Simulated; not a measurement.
**CH₇BSSi: single points with varied inputs**

Aim: run CH₇BSSi under a spread of inputs, and see what each costs and gives.

Method: the settings change from run to run; program: unnamed code, Gaussian basis.

**1. The geometry**

An earlier PBE0-D4 in a triple-zeta def2 set relaxation fixed the geometry.

SMILES `[SiH3]CBS`, 11 atoms, charge 0, spin multiplicity 1.

Atoms are counted from 1 here; the program's logs count them from 0.

Bond lengths: Si1–C2 1.887 Å, Si1–H5 1.486 Å, Si1–H6 1.487 Å, Si1–H7 1.486 Å, C2–B3 1.547 Å, C2–H8 1.094 Å, C2–H9 1.095 Å, B3–S4 1.782 Å, B3–H10 1.196 Å, S4–H11 1.346 Å. Angles: C2–Si1–H5 109.9°, C2–Si1–H6 109.9°, C2–Si1–H7 110.8°, H5–Si1–H6 108.8°, H5–Si1–H7 108.7°, H6–Si1–H7 108.7°, Si1–C2–B3 109.1°, Si1–C2–H8 106.4°, Si1–C2–H9 105.9°, B3–C2–H8 114.1°, B3–C2–H9 111.8°, H8–C2–H9 109.0°, C2–B3–S4 125.0°, C2–B3–H10 121.7°, S4–B3–H10 113.2°, B3–S4–H11 99.1°.

**2. HF/def2-SVP**

in.yaml

```yaml
crystal:
  periodic: [false, false, false]
  atoms:
    - {symbol: Si, position_ang: [-0.856271, 1.214136, 0.068168]}
    - {symbol: C, position_ang: [0.350449, -0.068542, 0.746486]}
    - {symbol: B, position_ang: [1.121640, -0.711410, -0.429996]}
    - {symbol: S, position_ang: [0.615941, -2.180347, -1.303410]}
    - {symbol: H, position_ang: [-1.916811, 0.541650, -0.727155]}
    - {symbol: H, position_ang: [-1.494785, 1.952344, 1.190523]}
    - {symbol: H, position_ang: [-0.152414, 2.190608, -0.803566]}
    - {symbol: H, position_ang: [-0.247059, -0.776336, 1.329274]}
    - {symbol: H, position_ang: [1.019026, 0.475052, 1.421534]}
    - {symbol: H, position_ang: [2.107727, -0.208715, -0.883845]}
    - {symbol: H, position_ang: [-0.481943, -2.485543, -0.587413]}
basis:
  gaussian: {orbitals: def2-SVP}
hamiltonian: {xc: {name: HF}}
output: {forces: true}
```

Command:

```sh
$ dft run in.yaml --threads 2 --pin off --events-out ev --progress --plain --max-ram 4352MiB
```

What it wrote, shortened:

```text
Functional definition: HF
  name "HF"
  cite "Fock, Z. Phys. 61, 126 (1930) doi:10.1007/BF01340294"
  parent pbe
[...]
978 factors; integrals over basis functions are off by at most 1.2e-3 eV
[...]
mean field -20486.39766913 eV, -752.8612281614 hartree, gradient 2.9e-5 eV, S^2 0.000000; 0 other end points of the search recorded, 0 dependent functions left out
[...]
reference -20486.39766913 eV, -752.8612281614 hartree; 24, 24 occupied and 75, 75 virtual orbitals, 978 factors
Total energy: -20486.39766913 eV, -752.8612281614 hartree
Atom 0 at    -0.856271     1.214136     0.068168 Å, force    -0.273599     0.293733    -0.014817 eV/Å
Atom 1 at     0.350449    -0.068542     0.746486 Å, force    -0.188080     0.182347     0.355393 eV/Å
Atom 2 at     1.121640    -0.711410    -0.429996 Å, force     0.484763     0.027791    -0.103019 eV/Å
Atom 3 at     0.615941    -2.180347    -1.303410 Å, force    -0.396893    -0.450029    -0.033350 eV/Å
Atom 4 at    -1.916811     0.541650    -0.727155 Å, force     0.041521     0.053355     0.033671 eV/Å
Atom 5 at    -1.494785     1.952344     1.190523 Å, force     0.026622    -0.040097    -0.074359 eV/Å
Atom 6 at    -0.152414     2.190608    -0.803566 Å, force    -0.041881    -0.043195     0.037791 eV/Å
Atom 7 at    -0.247059    -0.776336     1.329274 Å, force     0.076689     0.005667     0.004871 eV/Å
Atom 8 at     1.019026     0.475052     1.421534 Å, force     0.004240    -0.075271    -0.009753 eV/Å
Atom 9 at     2.107727    -0.208715    -0.883845 Å, force     0.065016     0.069990    -0.003268 eV/Å
Atom 10 at    -0.481943    -2.485543    -0.587413 Å, force     0.201602    -0.024291    -0.193160 eV/Å
Dipole moment:    -0.123382     0.034393     0.299480 e Å
```

Run time: 0.9 s. Hardware: 2 threads of Arm Neoverse V1, shared host.

Largest force 0.601 eV/Å, dipole 1.56 D.

**3. PBE0-DH/def2-TZVPD**

This run has atoms shaken by 0.08 Å.

in.yaml

```yaml
crystal:
  periodic: [false, false, false]
  atoms:
    - {symbol: Si, position_ang: [-0.853870, 1.242175, 0.006917]}
    - {symbol: C, position_ang: [0.356732, -0.024763, 0.763619]}
    - {symbol: B, position_ang: [1.177332, -0.823679, -0.539540]}
    - {symbol: S, position_ang: [0.599964, -2.142569, -1.386391]}
    - {symbol: H, position_ang: [-1.938657, 0.716376, -0.784041]}
    - {symbol: H, position_ang: [-1.402064, 2.111035, 1.114973]}
    - {symbol: H, position_ang: [-0.263848, 2.278959, -0.855841]}
    - {symbol: H, position_ang: [-0.253376, -0.769301, 1.386241]}
    - {symbol: H, position_ang: [1.000394, 0.451703, 1.345016]}
    - {symbol: H, position_ang: [2.067517, -0.183492, -0.813977]}
    - {symbol: H, position_ang: [-0.511683, -2.434970, -0.630663]}
basis:
  gaussian: {orbitals: def2-TZVPD}
hamiltonian: {xc: {name: PBE0-DH}}
output: {forces: true}
```

Same command.

What it wrote, shortened:

```text
Functional definition: PBE0-DH
  name "PBE0-DH"
  cite "Brémond & Adamo, J. Chem. Phys. 135, 024106 (2011) doi:10.1063/1.3604569"
  cite "Perdew, Burke & Ernzerhof, Phys. Rev. Lett. 77, 3865 (1996) doi:10.1103/PhysRevLett.77.3865"
[...]
1534 factors; integrals over basis functions are off by at most 6.9e-4 eV
[...]
mean field -20528.65165023 eV, -754.4140333259 hartree, gradient 3.5e-6 eV, S^2 0.000000; 0 other end points of the search recorded, 0 dependent functions left out
12 core orbitals not correlated: weight in the atoms' cores, before any rotation towards them, 1.000 or more for the frozen orbitals, at most 0.000 for the correlated occupied ones
reference -20528.65168088 eV, -754.4140344525 hartree; 12, 12 occupied and 202, 202 virtual orbitals, 1534 factors
second order -19.33927264 eV of doubles, -0.00000000 eV of singles
[...]
Atom 1 at     0.356732    -0.024763     0.763619 Å, force    -3.162158    -4.406782    -4.199067 eV/Å
Atom 2 at     1.177332    -0.823679    -0.539540 Å, force    -1.942283     3.382710     4.237370 eV/Å
Atom 3 at     0.599964    -2.142569    -1.386391 Å, force    -1.384396    -2.389226    -0.956814 eV/Å
Atom 4 at    -1.938657     0.716376    -0.784041 Å, force    -0.568831    -0.627685    -0.248275 eV/Å
Atom 5 at    -1.402064     2.111035     1.114973 Å, force    -0.048711    -0.459965    -0.194366 eV/Å
Atom 6 at    -0.263848     2.278959    -0.855841 Å, force     0.492329    -0.098973    -0.242361 eV/Å
Atom 7 at    -0.253376    -0.769301     1.386241 Å, force     0.760614     1.086517    -0.845582 eV/Å
Atom 8 at     1.000394     0.451703     1.345016 Å, force     2.954990     2.168691     2.618290 eV/Å
Atom 9 at     2.067517    -0.183492    -0.813977 Å, force     1.628685     0.356032    -0.946080 eV/Å
Atom 10 at    -0.511683    -2.434970    -0.630663 Å, force     0.695849     0.216732    -0.460418 eV/Å
Dipole moment:    -0.037234    -0.244229     0.126229 e Å
```

It took 24 s on 2 threads of Arm Neoverse V1, shared host; peak memory 0.78 GiB.

Largest force 6.859 eV/Å, dipole 1.33 D.

**4. wB97X/def2-SVP**

in.yaml

```yaml
crystal:
  periodic: [false, false, false]
  atoms:
    - {symbol: Si, position_ang: [-0.856271, 1.214136, 0.068168]}
    - {symbol: C, position_ang: [0.350449, -0.068542, 0.746486]}
    - {symbol: B, position_ang: [1.121640, -0.711410, -0.429996]}
    - {symbol: S, position_ang: [0.615941, -2.180347, -1.303410]}
    - {symbol: H, position_ang: [-1.916811, 0.541650, -0.727155]}
    - {symbol: H, position_ang: [-1.494785, 1.952344, 1.190523]}
    - {symbol: H, position_ang: [-0.152414, 2.190608, -0.803566]}
    - {symbol: H, position_ang: [-0.247059, -0.776336, 1.329274]}
    - {symbol: H, position_ang: [1.019026, 0.475052, 1.421534]}
    - {symbol: H, position_ang: [2.107727, -0.208715, -0.883845]}
    - {symbol: H, position_ang: [-0.481943, -2.485543, -0.587413]}
basis:
  gaussian: {orbitals: def2-SVP}
hamiltonian: {xc: {name: wB97X}}
output: {forces: true}
```

Same command.

What it wrote, shortened:

```text
Functional definition: wB97X
  name "wB97X"
  cite "Chai & Head-Gordon, J. Chem. Phys. 128, 084106 (2008) doi:10.1063/1.2834918"
  cite "Becke, J. Chem. Phys. 107, 8554 (1997) doi:10.1063/1.475007"
[...]
  # The coefficients of nought are those of the uniform gas.
[...]
      + exact_x_lr(omega)
[...]
      + integral(e_c_pw_opposite_spin*poly(b97_u_opposite, 1, cos1, cos2, cos3, cos4))
978 factors; integrals over basis functions are off by at most 1.2e-3 eV
339 factors; integrals over basis functions are off by at most 9.3e-6 eV
[...]
mean field -20533.51751570 eV, -754.5928505840 hartree, gradient 5.1e-5 eV, S^2 0.000000; 0 other end points of the search recorded, 0 dependent functions left out
[...]
reference -20533.51748502 eV, -754.5928494565 hartree; 24, 24 occupied and 75, 75 virtual orbitals, 978 factors
Total energy: -20533.51748502 eV, -754.5928494565 hartree
[...]
Atom 1 at     0.350449    -0.068542     0.746486 Å, force    -0.174159     0.172892    -0.070709 eV/Å
Atom 2 at     1.121640    -0.711410    -0.429996 Å, force    -0.003440    -0.178681    -0.042979 eV/Å
Atom 3 at     0.615941    -2.180347    -1.303410 Å, force     0.007565    -0.100167    -0.105531 eV/Å
Atom 4 at    -1.916811     0.541650    -0.727155 Å, force    -0.089298    -0.053067    -0.069271 eV/Å
Atom 5 at    -1.494785     1.952344     1.190523 Å, force    -0.051891     0.050805     0.074181 eV/Å
Atom 6 at    -0.152414     2.190608    -0.803566 Å, force     0.053644     0.076001    -0.070080 eV/Å
Atom 7 at    -0.247059    -0.776336     1.329274 Å, force    -0.129710    -0.200464     0.157200 eV/Å
Atom 8 at     1.019026     0.475052     1.421534 Å, force     0.184679     0.108686     0.162997 eV/Å
Atom 9 at     2.107727    -0.208715    -0.883845 Å, force     0.261970     0.141425    -0.117021 eV/Å
Atom 10 at    -0.481943    -2.485543    -0.587413 Å, force    -0.066826    -0.030247     0.038271 eV/Å
Dipole moment:    -0.143757     0.008232     0.283222 e Å
```

Run time: 5.5 s. Hardware: 2 threads of Arm Neoverse V1, shared host; peak memory 0.26 GiB.

Largest force 0.320 eV/Å, dipole 1.53 D.

**5. RPA/6-31G***

Options: charge -1, multiplicity 2, a grid of angular degree 47, finite nuclei.

in.yaml: that of step 4 with these lines changed.

```diff
@@ -15,4 +15,6 @@
 basis:
-  gaussian: {orbitals: def2-SVP}
-hamiltonian: {xc: {name: wB97X}}
-output: {forces: true}
+  gaussian: {orbitals: "6-31G*", final_grid: {core_spheres: 20, valence_spheres: 16, degree: 47}, nuclear_model: gaussian}
+total_charge: -1
+magnetization: {spin_polarized: true, initial_magnetization: 1}
+hamiltonian: {xc: {name: PBE}}
+correlation: {method: rpa}
```

The command is unchanged.

What it wrote, shortened:

```text
Functional definition: PBE
  name "PBE"
  cite "Perdew, Burke & Ernzerhof, Phys. Rev. Lett. 77, 3865 (1996) doi:10.1103/PhysRevLett.77.3865"
  parent pbe
[...]
842 factors; integrals over basis functions are off by at most 6.2e-4 eV
[...]
mean field -20527.15063032 eV, -754.3588718618 hartree, gradient 3.6e-6 eV, S^2 0.753423; 5 other end points of the search recorded, 0 dependent functions left out
12 core orbitals not correlated: weight in the atoms' cores, before any rotation towards them, 1.000 or more for the frozen orbitals, at most 0.000 for the correlated occupied ones
reference -20489.34282008 eV, -752.9694604627 hartree; 13, 12 occupied and 57, 58 virtual orbitals, 842 factors
Total energy: -20509.80049087 eV, -753.7212659975 hartree
```

It took 8.5 s on 2 threads of Arm Neoverse V1, shared host.

⟨S²⟩ 0.753.

**6. PBE-QIDH/def2-TZVPP**

Set apart from the defaults: unrestricted orbitals, atoms shaken by 0.03 Å, a grid of angular degree 47, high accuracy.

in.yaml

```yaml
crystal:
  periodic: [false, false, false]
  atoms:
    - {symbol: Si, position_ang: [-0.897155, 1.230477, -0.010040]}
    - {symbol: C, position_ang: [0.379032, -0.034516, 0.763079]}
    - {symbol: B, position_ang: [1.083897, -0.690623, -0.442952]}
    - {symbol: S, position_ang: [0.576093, -2.207375, -1.308157]}
    - {symbol: H, position_ang: [-1.948872, 0.539130, -0.721928]}
    - {symbol: H, position_ang: [-1.506478, 1.931838, 1.226165]}
    - {symbol: H, position_ang: [-0.142234, 2.148159, -0.799529]}
    - {symbol: H, position_ang: [-0.222465, -0.772134, 1.267777]}
    - {symbol: H, position_ang: [1.012843, 0.447941, 1.416548]}
    - {symbol: H, position_ang: [2.117755, -0.224891, -0.913586]}
    - {symbol: H, position_ang: [-0.514664, -2.523678, -0.600651]}
basis:
  gaussian: {orbitals: def2-TZVPP, final_grid: {core_spheres: 20, valence_spheres: 16, degree: 47}}
magnetization: {spin_polarized: true, initial_magnetization: 0}
hamiltonian: {xc: {name: PBE-QIDH}}
accuracy: high
output: {forces: true}
```

Launched as before.

What it wrote, shortened:

```text
Functional definition: PBE-QIDH
  name "PBE-QIDH"
  cite "Brémond, Sancho-García, Pérez-Jiménez & Adamo, J. Chem. Phys. 141, 031101 (2014) doi:10.1063/1.4890314"
  cite "Perdew, Burke & Ernzerhof, Phys. Rev. Lett. 77, 3865 (1996) doi:10.1103/PhysRevLett.77.3865"
[...]
4288 factors; integrals over basis functions are off by at most 9.3e-9 eV
[...]
mean field -20521.82412273 eV, -754.1631263184 hartree, gradient 6.3e-8 eV, S^2 0.000000; 0 other end points of the search recorded, 0 dependent functions left out
12 core orbitals not correlated: weight in the atoms' cores, before any rotation towards them, 1.000 or more for the frozen orbitals, at most 0.000 for the correlated occupied ones
reference -20521.82412408 eV, -754.1631263679 hartree; 12, 12 occupied and 220, 220 virtual orbitals, 4288 factors
second order -18.12188507 eV of doubles, -0.00000000 eV of singles
[...]
Atom 1 at     0.379032    -0.034516     0.763079 Å, force    -2.050976    -0.939365    -2.520174 eV/Å
Atom 2 at     1.083897    -0.690623    -0.442952 Å, force     0.914941    -0.294486    -0.387166 eV/Å
Atom 3 at     0.576093    -2.207375    -1.308157 Å, force     0.072806     0.660438     0.317562 eV/Å
Atom 4 at    -1.948872     0.539130    -0.721928 Å, force    -0.319093    -0.239130    -0.410865 eV/Å
Atom 5 at    -1.506478     1.931838     1.226165 Å, force     0.304020    -0.304509    -1.025974 eV/Å
Atom 6 at    -0.142234     2.148159    -0.799529 Å, force     0.276165     0.726136    -0.710657 eV/Å
Atom 7 at    -0.222465    -0.772134     1.267777 Å, force    -0.284956    -0.123302     0.413249 eV/Å
Atom 8 at     1.012843     0.447941     1.416548 Å, force     1.300142     1.217348     1.320151 eV/Å
Atom 9 at     2.117755    -0.224891    -0.913586 Å, force    -0.724989    -0.254294     0.202309 eV/Å
Atom 10 at    -0.514664    -2.523678    -0.600651 Å, force     0.054667     0.066962     0.016925 eV/Å
Dipole moment:    -0.194356     0.079934     0.208453 e Å
```

It took 2.3 min on 2 threads of Arm Neoverse V1, shared host; peak memory 2 GiB.

Largest force 3.382 eV/Å, dipole 1.42 D, ⟨S²⟩ 0.000.

**7. wB97/STO-3G**

Options: atoms shaken by 0.03 Å, relativity set to scalar.

in.yaml

```yaml
crystal:
  periodic: [false, false, false]
  atoms:
    - {symbol: Si, position_ang: [-0.883179, 1.206802, 0.021304]}
    - {symbol: C, position_ang: [0.374155, -0.100891, 0.698626]}
    - {symbol: B, position_ang: [1.062228, -0.714499, -0.422939]}
    - {symbol: S, position_ang: [0.570458, -2.204168, -1.268536]}
    - {symbol: H, position_ang: [-1.980998, 0.541397, -0.745626]}
    - {symbol: H, position_ang: [-1.504147, 1.976783, 1.171204]}
    - {symbol: H, position_ang: [-0.145597, 2.204827, -0.783277]}
    - {symbol: H, position_ang: [-0.242428, -0.776480, 1.293651]}
    - {symbol: H, position_ang: [1.093841, 0.528846, 1.396947]}
    - {symbol: H, position_ang: [2.099219, -0.229737, -0.989301]}
    - {symbol: H, position_ang: [-0.413365, -2.478507, -0.586137]}
basis:
  gaussian: {orbitals: STO-3G}
hamiltonian: {xc: {name: wB97}, pseudopotentials: {relativity: scalar}}
output: {forces: true}
```

The command is unchanged.

What it wrote, shortened:

```text
Functional definition: wB97
  name "wB97"
  cite "Chai & Head-Gordon, J. Chem. Phys. 128, 084106 (2008) doi:10.1063/1.2834918"
  cite "Becke, J. Chem. Phys. 107, 8554 (1997) doi:10.1063/1.475007"
[...]
  # The coefficients of nought are those of the uniform gas.
[...]
      + integral(e_c_pw_opposite_spin*poly(b97_u_opposite, 1, cos1, cos2, cos3, cos4))
425 factors; integrals over basis functions are off by at most 7.3e-5 eV
215 factors; integrals over basis functions are off by at most 2.6e-6 eV
[...]
mean field -20343.01185306 eV, -747.5918966114 hartree, gradient 4.1e-6 eV, S^2 0.000000; 0 other end points of the search recorded, 0 dependent functions left out
[...]
reference -20343.01184637 eV, -747.5918963655 hartree; 24, 24 occupied and 11, 11 virtual orbitals, 425 factors
Total energy: -20343.01184637 eV, -747.5918963655 hartree
Relativity: scalar
[...]
Atom 1 at     0.374155    -0.100891     0.698626 Å, force    -0.957529     4.196195     3.904558 eV/Å
Atom 2 at     1.062228    -0.714499    -0.422939 Å, force     3.916389    -1.777402    -4.968534 eV/Å
Atom 3 at     0.570458    -2.204168    -1.268536 Å, force     4.511080     1.957710    -2.535742 eV/Å
Atom 4 at    -1.980998     0.541397    -0.745626 Å, force     1.078349     0.591943     0.569242 eV/Å
Atom 5 at    -1.504147     1.976783     1.171204 Å, force     0.706190    -1.053356    -1.249435 eV/Å
Atom 6 at    -0.145597     2.204827    -0.783277 Å, force    -0.600967    -0.755005     0.300285 eV/Å
Atom 7 at    -0.242428    -0.776480     1.293651 Å, force     0.122662    -0.172953     0.388875 eV/Å
Atom 8 at     1.093841     0.528846     1.396947 Å, force    -1.841821    -1.744889    -1.584359 eV/Å
Atom 9 at     2.099219    -0.229737    -0.989301 Å, force    -2.183861    -0.684749     1.428619 eV/Å
Atom 10 at    -0.413365    -2.478507    -0.586137 Å, force    -4.402840    -1.220556     3.103405 eV/Å
Dipole moment:    -0.284147     0.058751     0.218327 e Å
```

It took 2.5 s on 2 threads of Arm Neoverse V1, shared host.

Largest force 6.571 eV/Å, dipole 1.74 D.

**8. PBE0-DH/def2-mTZVP**

This run has atoms shaken by 0.15 Å, density fitting with cc-pVTZ-jkfit.

in.yaml

```yaml
crystal:
  periodic: [false, false, false]
  atoms:
    - {symbol: Si, position_ang: [-0.838955, 1.249414, 0.027864]}
    - {symbol: C, position_ang: [0.418745, -0.063269, 0.817520]}
    - {symbol: B, position_ang: [1.251761, -1.207785, -0.265109]}
    - {symbol: S, position_ang: [0.840039, -2.584969, -1.194795]}
    - {symbol: H, position_ang: [-1.909752, 0.451212, -0.696712]}
    - {symbol: H, position_ang: [-1.350035, 2.005011, 1.292135]}
    - {symbol: H, position_ang: [-0.016574, 2.292822, -0.898416]}
    - {symbol: H, position_ang: [-0.358280, -0.577824, 1.321579]}
    - {symbol: H, position_ang: [1.017032, 0.560113, 1.660224]}
    - {symbol: H, position_ang: [2.387418, -0.104480, -0.993180]}
    - {symbol: H, position_ang: [-0.190477, -2.492241, -0.423508]}
basis:
  gaussian: {orbitals: def2-mTZVP, fitting: {mean_field: cc-pVTZ-jkfit}}
hamiltonian: {xc: {name: PBE0-DH}}
output: {forces: true}
```

The command is unchanged.

What it wrote, shortened:

```text
Functional definition: PBE0-DH
  name "PBE0-DH"
  cite "Brémond & Adamo, J. Chem. Phys. 135, 024106 (2011) doi:10.1063/1.3604569"
  cite "Perdew, Burke & Ernzerhof, Phys. Rev. Lett. 77, 3865 (1996) doi:10.1103/PhysRevLett.77.3865"
[...]
610 factors; integrals over basis functions are off by at most 2.7e-1 eV
[...]
mean field -20525.02056350 eV, -754.2805933499 hartree, gradient 3.2e-6 eV, S^2 0.000000; 0 other end points of the search recorded, 0 dependent functions left out
12 core orbitals not correlated: weight in the atoms' cores, before any rotation towards them, 1.000 or more for the frozen orbitals, at most 0.000 for the correlated occupied ones
reference -20525.02058706 eV, -754.2805942157 hartree; 12, 12 occupied and 79, 79 virtual orbitals, 610 factors
second order -15.26264069 eV of doubles, -0.00000000 eV of singles
[...]
Atom 1 at     0.418745    -0.063269     0.817520 Å, force     1.296445    -0.049100    -0.780730 eV/Å
Atom 2 at     1.251761    -1.207785    -0.265109 Å, force     2.245639     7.984838     0.107451 eV/Å
Atom 3 at     0.840039    -2.584969    -1.194795 Å, force     0.705205    -0.641547    -0.567097 eV/Å
Atom 4 at    -1.909752     0.451212    -0.696712 Å, force     0.367370     0.607478     0.267493 eV/Å
Atom 5 at    -1.350035     2.005011     1.292135 Å, force     0.126569    -0.572519    -1.149042 eV/Å
Atom 6 at    -0.016574     2.292822    -0.898416 Å, force    -1.282727    -1.198790     0.938121 eV/Å
Atom 7 at    -0.358280    -0.577824     1.321579 Å, force    -0.672564    -0.951476     1.206301 eV/Å
Atom 8 at     1.017032     0.560113     1.660224 Å, force    -0.935700    -1.854959    -2.348875 eV/Å
Atom 9 at     2.387418    -0.104480    -0.993180 Å, force    -1.850356    -2.750103     1.536037 eV/Å
Atom 10 at    -0.190477    -2.492241    -0.423508 Å, force    -2.103566    -0.999743     0.752238 eV/Å
Dipole moment:    -0.441862    -0.242761     0.189559 e Å
```

Run time: 5.5 s. Hardware: 2 threads of Arm Neoverse V1, shared host.

Largest force 8.295 eV/Å, dipole 2.59 D.

(Continued in part 2 of 2.)
